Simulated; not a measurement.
# Eu (Im-3m): comparison of magnetic orders in Python

Which magnetic order of Eu (Im-3m) lies lowest among those tried? A script is to give a comparison of magnetic orders; the system is Eu (Im-3m).

All numbers are computed with the Python package of the program. Level of theory: DFT with a functional composed in the script, plane waves, PAW.

### 1 The system

It takes space group Im-3m (No. 229, cubic). Conventional cell: a = 4.606 Å, b = 4.606 Å, c = 4.606 Å, α = 90.00°, β = 90.00°, γ = 90.00°. Around Eu (site symmetry m-3m) lie 8 Eu at 3.99 Å.

The script holds or builds the structure itself.

### 2 Script

File orders_eu.py:

```python
# -*- coding: utf-8 -*-
'''Ferro, antiferro and non-magnetic states of Eu.'''

import warnings

import dft as az
import numpy as np
import pandas as pd


def count_gap(report):
    # lowest empty less highest filled band, counting bands; zero where they overlap
    return max(report.get('gap_by_band_count_ev') or 0.0, 0.0)

CELL = [
    (-2.303, 2.303, 2.303),
    (2.303, -2.303, 2.303),
    (4.606, 4.606, -4.606),
]
ATOMS = [
    ('Eu', (0.0, 0.0, 0.0)),
    ('Eu', (0.0, 0.0, 0.5)),
]


def with_moments(moments):
    crystal = az.Crystal(lattice=az.Lattice.of(CELL))
    for (symbol, position), moment in zip(ATOMS, moments):
        crystal = crystal.atom(symbol, position, moment=moment or None)
    return crystal

warnings.simplefilter('ignore', az.DeckWarning)

# starting moments in muB, one an atom
orders = {
    'FM': [7, 7],
    'AFM': [7, -7],
}

rows = []
for label, moments in orders.items():
    calc = (
        with_moments(moments).calculation()
        .pseudopotentials('paw')
        .functional(exchange='slater', correlation='lda')
        .initial_density(normalization='atom')
        .kpoints(9, 9, 9)
        .occupations('methfessel_paxton')
        .mixing('broyden', beta=0.3)
        .basis(320, density_ratio=8)
        .spin('collinear')
        .band_table()
    )
    report = calc.run(threads=1, pin='off').report
    rows.append((label, report['free_energy_ev'], report['magnetization_mub'], report['absolute_magnetization_mub'], max(abs(m) for m in report['site_moments_mub']), count_gap(report)))
    print(label, 'site moments:', [round(m, 2) for m in report['site_moments_mub']])

# the same cell with no spin polarisation
plain = with_moments([0] * len(ATOMS)).calculation()
plain = plain.pseudopotentials('paw')
plain = plain.functional(exchange='slater', correlation='lda')
plain = plain.initial_density(normalization='atom')
plain = plain.kpoints(9, 9, 9)
plain = plain.occupations('methfessel_paxton')
plain = plain.mixing('broyden', beta=0.3)
plain = plain.basis(320, density_ratio=8)
plain = plain.band_table()
report = plain.run(threads=1, pin='off').report
rows.append(('NM', report['free_energy_ev'], 0.0, 0.0, 0.0, count_gap(report)))

lowest = min(row[1] for row in rows)
rows = [(row[0], 1000 * (row[1] - lowest) / 2, *row[2:]) for row in sorted(rows, key=lambda row: row[1])]
print(pd.DataFrame(rows, columns=['order', 'meV/magnetic atom', 'net muB', 'absolute muB', 'largest site muB', 'gap by band count eV']).round(4).to_string(index=False))
print('lowest of these starts:', rows[0][0])
```

### 3 The input behind the calls

The package turns the script's settings into the engine's input (first run):

```yaml
crystal:
  lattice:
    - [-2.303, 2.303, 2.303]
    - [2.303, -2.303, 2.303]
    - [4.606, 4.606, -4.606]
  atoms:
    - { symbol: Eu, position: [0.0, 0.0, 0.0], spin: 7.0 }
    - { symbol: Eu, position: [0.0, 0.0, 0.5], spin: 7.0 }
basis:
  ecutwfc: 320.0
  ecutrho_ratio: 8
kpoints:
  mp_grid:
    grid: [9, 9, 9]
hamiltonian:
  xc:
    exchange: slater
    correlation: lda
  pseudopotentials:
    kind: paw
magnetization:
  spin_polarized: true
scf:
  mixing:
    algorithm: broyden
    beta: 0.3
  occupations:
    method: methfessel_paxton
  initial_density:
    normalization: atom
output:
  eigenvalues: true
```

### 4 Running it

On the command line:

```
> python orders_eu.py
```

Standard output:

```text
FM site moments: [7.06, 7.06]
AFM site moments: [7.0, -7.0]
order  meV/magnetic atom  net muB  absolute muB  largest site muB  gap by band count eV
   FM             0.0000  14.5296       14.5296            7.0561                   0.0
  AFM            15.8875   0.0000       14.2526            7.0041                   0.0
   NM          7262.0907   0.0000        0.0000            0.0000                   0.0
lowest of these starts: FM
```

Wall time 1.8 min (1 thread of Arm Neoverse V2, shared host); peak memory 0.81 GiB.

### 5 What changed from run to run

The engine's inputs for the other runs:

Run 2, against run 1:

```diff
@@ -8 +8 @@
-    - { symbol: Eu, position: [0.0, 0.0, 0.5], spin: 7.0 }
+    - { symbol: Eu, position: [0.0, 0.0, 0.5], spin: -7.0 }
```

Run 3, against run 1:

```diff
@@ -7,2 +7,2 @@
-    - { symbol: Eu, position: [0.0, 0.0, 0.0], spin: 7.0 }
-    - { symbol: Eu, position: [0.0, 0.0, 0.5], spin: 7.0 }
+    - { symbol: Eu, position: [0.0, 0.0, 0.0] }
+    - { symbol: Eu, position: [0.0, 0.0, 0.5] }
@@ -21,2 +20,0 @@
-magnetization:
-  spin_polarized: true
```

### 6 What the script built

Run 3 starts from these 2 atoms:

```xyz
2
Lattice="-2.303 2.303 2.303 2.303 -2.303 2.303 4.606 4.606 -4.606" Properties=species:S:1:pos:R:3 pbc="T T T"
Eu    0.000    0.000    0.000
Eu    2.303    2.303   -2.303
```

### 7 The engine's runs

One row for each of the 3 runs:

| run | order | energy from run 1 (meV/atom) | moment (μB/cell) | SCF cycles | CPU time (s) |
| --- | --- | --- | --- | --- | --- |
| 1 | FM | 0.00 | 14.53 | 22 | 56 |
| 2 | AFM | 15.89 | 0.00 | 16 | 29 |
| 3 | NM | 7262.09 | 0.00 | 21 | 20 |

Energies are free energies F = E - TS of the smeared occupations. 

### 8 What came out

| quantity | value |
| --- | --- |
| runs compared | 3 |
| FM site moments (as printed) | [7.06, 7.06] |
| AFM site moments (as printed) | [7.0, -7.0] |

What this shows: Runs 1, 2, 3: each has a cutoff under the recommended one, so what rests on them isn't a property of the system. In order of energy: ferromagnetic (+0.0 meV an atom, largest site moment 7.06 μB), antiferro- or ferrimagnetic (+15.9 meV an atom, largest site moment 7.00 μB) and non-magnetic (+7262.1 meV an atom, largest site moment 0.00 μB). These are the states reached from the starts typed. Caveats:
- The cutoff lies under the one recommended for these potentials.
- Open f shells: without a Hubbard U, without spin-orbit coupling; the state reached hangs on the start and needn't be the lowest.
- Each row is the state reached from that start at the given structure, not necessarily the lowest of its order; other orders weren't tried.
- The script silences the warnings on its input, which a real study should read.
